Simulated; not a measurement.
**C₂HClF₄: single points with varied inputs**

How do the results and run time of C₂HClF₄ respond when the settings are drawn wide?

Method: the settings change from run to run; program: unnamed code, Gaussian basis.

## Step 1: The relaxed structure

An earlier PBE0-D4 in a triple-zeta def2 set relaxation fixed the geometry.

SMILES `FC(Cl)C(F)(F)F`, 8 atoms, charge 0, spin multiplicity 1.

Atoms are counted from 1 here; the program's logs count them from 0.

Bond lengths: F1–C2 1.349 Å, C2–Cl3 1.755 Å, C2–C4 1.533 Å, C2–H8 1.091 Å, C4–F5 1.330 Å, C4–F6 1.325 Å, C4–F7 1.334 Å. Angles: F1–C2–Cl3 110.5°, F1–C2–C4 108.4°, F1–C2–H8 109.6°, Cl3–C2–C4 110.7°, Cl3–C2–H8 108.4°, C4–C2–H8 109.2°, C2–C4–F5 110.2°, C2–C4–F6 112.1°, C2–C4–F7 108.9°, F5–C4–F6 109.0°, F5–C4–F7 108.2°, F6–C4–F7 108.4°.

## Step 2: revPBE0/def2-SVPD

This run has charge +1, multiplicity 2, D3(BJ) with three-body dispersion, relativity set to none.

Input file in.yaml:

```yaml
crystal:
  periodic: [false, false, false]
  atoms:
    - {symbol: F, position_ang: [-1.009432, -0.997047, 1.034565]}
    - {symbol: C, position_ang: [-0.026790, -0.752368, 0.143727]}
    - {symbol: Cl, position_ang: [1.533195, -1.197884, 0.812517]}
    - {symbol: C, position_ang: [-0.058404, 0.737749, -0.214883]}
    - {symbol: F, position_ang: [0.860840, 1.007744, -1.137287]}
    - {symbol: F, position_ang: [0.151844, 1.508568, 0.841527]}
    - {symbol: F, position_ang: [-1.255943, 1.034798, -0.720970]}
    - {symbol: H, position_ang: [-0.195312, -1.341548, -0.759186]}
basis:
  gaussian: {orbitals: def2-SVPD}
total_charge: 1
magnetization: {spin_polarized: true, initial_magnetization: 1}
hamiltonian: {xc: {name: revPBE0}, dispersion: d3bjatm, pseudopotentials: {relativity: none}}
```

Command:

```
$ dft run in.yaml --threads 4 --pin off --events-out ev --progress --plain --max-ram 10444MiB
```

The program printed:

```text
Functional definition: revPBE0
  name "revPBE0"
  cite "Zhang & Yang, Phys. Rev. Lett. 80, 890 (1998) doi:10.1103/PhysRevLett.80.890"
  cite "Adamo & Barone, J. Chem. Phys. 110, 6158 (1999) doi:10.1063/1.478522"
  cite "Perdew, Burke & Ernzerhof, Phys. Rev. Lett. 77, 3865 (1996) doi:10.1103/PhysRevLett.77.3865"
  parameter a = 0.25
  parameter kappa = 1.245
  parameter beta = 0.06672455060314922
  exchange = (1 - a)*pbe_x(kappa = kappa, mu = beta*pi^2/3) + a*exact_x
  correlation = pbe_c(beta = beta)
1428 factors; their error is unknown
mean field evaluation 1: about -25438.6543 eV, gradient 4.9e1 eV
mean field evaluation 2: about -25414.6534 eV, gradient 9.1e1 eV
mean field evaluation 4: about -25446.8551 eV, gradient 4.8e0 eV
mean field evaluation 8: about -25446.9900 eV, gradient 2.3e-1 eV
mean field evaluation 16: about -25447.1131 eV, gradient 2.1e-2 eV
mean field evaluation 32: about -25447.1132 eV, gradient 1.8e-5 eV
mean field -25447.11321815 eV, -935.1641620942 hartree, gradient 1.8e-5 eV, S^2 0.753188; 2 other end points of the search recorded, 0 dependent functions left out
reference -25447.11327150 eV, -935.1641640546 hartree; 33, 32 occupied and 134, 135 virtual orbitals, 1428 factors
Total energy: -25447.46669990 eV, -935.1771523087 hartree
```

Wall time 14 s (4 threads of Intel Xeon at 2.70GHz, shared host); peak memory 0.94 GiB.

⟨S²⟩ 0.753.

## Step 3: SVWN5/STO-3G

Set apart from the defaults: a grid of angular degree 11.

in.yaml, as its differences from that of step 2:

```diff
@@ -12,5 +12,3 @@
 basis:
-  gaussian: {orbitals: def2-SVPD}
-total_charge: 1
-magnetization: {spin_polarized: true, initial_magnetization: 1}
-hamiltonian: {xc: {name: revPBE0}, dispersion: d3bjatm, pseudopotentials: {relativity: none}}
+  gaussian: {orbitals: STO-3G, final_grid: {core_spheres: 5, valence_spheres: 4, degree: 11}}
+hamiltonian: {xc: {name: SVWN5}}
```

Launched as before.

The program printed:

```text
Functional definition: SVWN5
  name "SVWN5"
  cite "Dirac, Proc. Camb. Phil. Soc. 26, 376 (1930) doi:10.1017/S0305004100016108"
  cite "Slater, Phys. Rev. 81, 385 (1951) doi:10.1103/PhysRev.81.385"
  cite "Vosko, Wilk & Nusair, Can. J. Phys. 58, 1200 (1980) doi:10.1139/p80-159"
  exchange = slater_x
  correlation = vwn5_c
560 factors; integrals over basis functions are off by at most 3.6e-5 eV
mean field evaluation 1: about -25026.2675 eV, gradient 2.9e1 eV
mean field evaluation 2: about -25022.3726 eV, gradient 5.1e1 eV
mean field evaluation 4: about -25028.9114 eV, gradient 1.7e0 eV
mean field evaluation 8: about -25028.8412 eV, gradient 8.2e-2 eV
mean field evaluation 16: about -25028.8412 eV, gradient 2.6e-5 eV
mean field -25028.84122850 eV, -919.7929499893 hartree, gradient 2.6e-5 eV, S^2 0.000000; 0 other end points of the search recorded, 0 dependent functions left out
reference -25028.84124603 eV, -919.7929506338 hartree; 33, 33 occupied and 7, 7 virtual orbitals, 560 factors
Total energy: -25028.84124603 eV, -919.7929506338 hartree
```

It took 0.56 s on 4 threads of Intel Xeon at 2.70GHz, shared host.

## Step 4: PBE0/x2c-TZVPPall

in.yaml, as its differences from that of step 3:

```diff
@@ -12,3 +12,4 @@
 basis:
-  gaussian: {orbitals: STO-3G, final_grid: {core_spheres: 5, valence_spheres: 4, degree: 11}}
-hamiltonian: {xc: {name: SVWN5}}
+  gaussian: {orbitals: x2c-TZVPPall}
+hamiltonian: {xc: {name: PBE0}}
+output: {forces: true}
```

Same command.

The program printed:

```text
Functional definition: PBE0
  name "PBE0"
  cite "Adamo & Barone, J. Chem. Phys. 110, 6158 (1999) doi:10.1063/1.478522"
  cite "Perdew, Burke & Ernzerhof, Phys. Rev. Lett. 77, 3865 (1996) doi:10.1103/PhysRevLett.77.3865"
  parent pbe
  parameter a = 0.25
  parameter kappa = 0.804
  parameter beta = 0.06672455060314922
  exchange = (1 - a)*pbe_x(kappa = kappa, mu = beta*pi^2/3) + a*exact_x
  correlation = pbe_c(beta = beta)
1347 factors; their error is unknown
mean field evaluation 1: about -25516.5084 eV, gradient 4.1e1 eV
mean field evaluation 2: about -25515.1637 eV, gradient 5.3e1 eV
mean field evaluation 4: about -25518.7440 eV, gradient 2.0e0 eV
mean field evaluation 8: about -25518.8113 eV, gradient 4.5e-2 eV
mean field evaluation 16: about -25518.8113 eV, gradient 2.4e-5 eV
mean field -25518.81126633 eV, -937.7990167661 hartree, gradient 2.4e-5 eV, S^2 0.000000; 0 other end points of the search recorded, 0 dependent functions left out
the calculation of the forces begins
reference -25518.81128490 eV, -937.7990174487 hartree; 33, 33 occupied and 209, 209 virtual orbitals, 1347 factors
Total energy: -25518.81128490 eV, -937.7990174487 hartree
Relativity: scalar
Atom 0 at    -1.009432    -0.997047     1.034565 Å, force    -0.005163    -0.006354     0.002866 eV/Å
Atom 1 at    -0.026790    -0.752368     0.143727 Å, force    -0.010053    -0.006121    -0.040587 eV/Å
Atom 2 at     1.533195    -1.197884     0.812517 Å, force     0.010792    -0.006576     0.006276 eV/Å
Atom 3 at    -0.058404     0.737749    -0.214883 Å, force    -0.000913    -0.018281     0.008144 eV/Å
Atom 4 at     0.860840     1.007744    -1.137287 Å, force     0.004810     0.007353    -0.008395 eV/Å
Atom 5 at     0.151844     1.508568     0.841527 Å, force     0.001399     0.011419     0.003658 eV/Å
Atom 6 at    -1.255943     1.034798    -0.720970 Å, force    -0.003197     0.002226    -0.003047 eV/Å
Atom 7 at    -0.195312    -1.341548    -0.759186 Å, force     0.002325     0.016334     0.031083 eV/Å
Dipole moment:     0.017525    -0.211436    -0.196648 e Å
```

Wall time 6 s (4 threads of Intel Xeon at 2.70GHz, shared host); peak memory 0.71 GiB.

Largest force 0.042 eV/Å, dipole 1.39 D.

## Step 5: PBE-QIDH/cc-pVDZ

Set apart from the defaults: relativity set to scalar, high accuracy.

in.yaml, as its differences from that of step 4:

```diff
@@ -12,4 +12,5 @@
 basis:
-  gaussian: {orbitals: x2c-TZVPPall}
-hamiltonian: {xc: {name: PBE0}}
+  gaussian: {orbitals: cc-pVDZ}
+hamiltonian: {xc: {name: PBE-QIDH}, pseudopotentials: {relativity: scalar}}
+accuracy: high
 output: {forces: true}
```

Launched as before.

The program printed:

```text
Functional definition: PBE-QIDH
  name "PBE-QIDH"
  cite "Brémond, Sancho-García, Pérez-Jiménez & Adamo, J. Chem. Phys. 141, 031101 (2014) doi:10.1063/1.4890314"
  cite "Perdew, Burke & Ernzerhof, Phys. Rev. Lett. 77, 3865 (1996) doi:10.1103/PhysRevLett.77.3865"
  parameter a = 3^(-1/3)
  parameter c = 1/3
  exchange = (1 - a)*pbe_x + a*exact_x
  correlation = (1 - c)*pbe_c + c*(mp2_os + mp2_ss)
2445 factors; integrals over basis functions are off by at most 3.4e-9 eV
mean field evaluation 1: about -25485.5010 eV, gradient 4.3e1 eV
mean field evaluation 2: about -25485.6731 eV, gradient 4.3e1 eV
mean field evaluation 4: about -25488.8636 eV, gradient 2.7e0 eV
mean field evaluation 8: about -25488.8894 eV, gradient 5.9e-2 eV
mean field evaluation 16: about -25488.8894 eV, gradient 2.8e-5 eV
mean field -25488.88942987 eV, -936.6994095578 hartree, gradient 7.7e-8 eV, S^2 0.000000; 0 other end points of the search recorded, 0 dependent functions left out
11 core orbitals not correlated: weight in the atoms' cores, before any rotation towards them, 1.000 or more for the frozen orbitals, at most 0.000 for the correlated occupied ones
reference -25488.88943049 eV, -936.6994095806 hartree; 22, 22 occupied and 74, 74 virtual orbitals, 2445 factors
second order -34.70144753 eV of doubles, -0.00000000 eV of singles
the calculation of the forces begins
Total energy: -25500.45657966 eV, -937.1244944723 hartree
Relativity: scalar
Atom 0 at    -1.009432    -0.997047     1.034565 Å, force     0.062603     0.064249    -0.034413 eV/Å
Atom 1 at    -0.026790    -0.752368     0.143727 Å, force    -0.063791     0.316565    -0.011961 eV/Å
Atom 2 at     1.533195    -1.197884     0.812517 Å, force     0.003410     0.017516     0.013603 eV/Å
Atom 3 at    -0.058404     0.737749    -0.214883 Å, force    -0.040269    -0.105339     0.028987 eV/Å
Atom 4 at     0.860840     1.007744    -1.137287 Å, force    -0.112936    -0.054884     0.134997 eV/Å
Atom 5 at     0.151844     1.508568     0.841527 Å, force    -0.021747    -0.122247    -0.134488 eV/Å
Atom 6 at    -1.255943     1.034798    -0.720970 Å, force     0.178782    -0.077122     0.090993 eV/Å
Atom 7 at    -0.195312    -1.341548    -0.759186 Å, force    -0.006053    -0.038739    -0.087716 eV/Å
Dipole moment:    -0.003465    -0.196094    -0.217977 e Å
```

It took 16 s on 4 threads of Intel Xeon at 2.70GHz, shared host; peak memory 0.59 GiB.

Largest force 0.323 eV/Å, dipole 1.41 D.

## Step 6: rPW86-PBE/aug-pcseg-2

Options: charge -1, multiplicity 2, rVV10 dispersion, high accuracy.

in.yaml, as its differences from that of step 5:

```diff
@@ -12,4 +12,6 @@
 basis:
-  gaussian: {orbitals: cc-pVDZ}
-hamiltonian: {xc: {name: PBE-QIDH}, pseudopotentials: {relativity: scalar}}
+  gaussian: {orbitals: aug-pcseg-2}
+total_charge: -1
+magnetization: {spin_polarized: true, initial_magnetization: 1}
+hamiltonian: {xc: {name: rPW86-PBE}, dispersion: rvv10}
 accuracy: high
```

Same command.

The program printed:

```text
Functional definition: rPW86-PBE+rVV10
  name "rPW86-PBE+rVV10"
  cite "Murray, Lee & Langreth, J. Chem. Theory Comput. 5, 2754 (2009) doi:10.1021/ct900365q"
  cite "Perdew, Burke & Ernzerhof, Phys. Rev. Lett. 77, 3865 (1996) doi:10.1103/PhysRevLett.77.3865"
  cite "Vydrov & Van Voorhis, J. Chem. Phys. 133, 244103 (2010) doi:10.1063/1.3521275"
  cite "Sabatini, Gorni & de Gironcoli, Phys. Rev. B 87, 041108(R) (2013) doi:10.1103/PhysRevB.87.041108"
  parent "pbe"
  exchange = rpw86_x
  correlation = pbe_c + rvv10(6.3, 0.0093)
5476 factors; integrals over basis functions are off by at most 3.3e-9 eV
mean field evaluation 1: about -25509.9291 eV, gradient 2.1e1 eV
mean field evaluation 2: about -25508.0600 eV, gradient 2.9e1 eV
mean field evaluation 4: about -25511.6706 eV, gradient 2.6e0 eV
mean field evaluation 8: about -25511.6744 eV, gradient 2.6e-1 eV
mean field evaluation 16: about -25511.6746 eV, gradient 5.8e-3 eV
mean field evaluation 32: about -25511.6746 eV, gradient 3.7e-6 eV
mean field evaluation 64: about -25511.2484 eV, gradient 2.1e0 eV
mean field -25511.67455732 eV, -937.5367475474 hartree, gradient 3.9e-8 eV, S^2 0.750107; 10 other end points of the search recorded, 0 dependent functions left out
the calculation of the forces begins
reference -25511.67456845 eV, -937.5367479565 hartree; 34, 33 occupied and 315, 316 virtual orbitals, 5476 factors
Total energy: -25511.67456845 eV, -937.5367479565 hartree
Atom 0 at    -1.009432    -0.997047     1.034565 Å, force    -0.890683    -0.270047     0.843139 eV/Å
Atom 1 at    -0.026790    -0.752368     0.143727 Å, force     0.153638     0.214895    -0.820573 eV/Å
Atom 2 at     1.533195    -1.197884     0.812517 Å, force     0.785308    -0.242468     0.350854 eV/Å
Atom 3 at    -0.058404     0.737749    -0.214883 Å, force    -0.026925    -1.097368     0.052851 eV/Å
Atom 4 at     0.860840     1.007744    -1.137287 Å, force     0.979619     0.306609    -0.937329 eV/Å
Atom 5 at     0.151844     1.508568     0.841527 Å, force     0.276605     0.985187     1.281980 eV/Å
Atom 6 at    -1.255943     1.034798    -0.720970 Å, force    -1.229129     0.323501    -0.511014 eV/Å
Atom 7 at    -0.195312    -1.341548    -0.759186 Å, force    -0.048432    -0.220308    -0.259908 eV/Å
Dipole moment:     0.697899     0.811509     1.103554 e Å
```

It took 3.2 min on 4 threads of Intel Xeon at 2.70GHz, shared host; peak memory 5 GiB.

Largest force 1.640 eV/Å, ⟨S²⟩ 0.750.

(Part 1 of 2 ends here.)
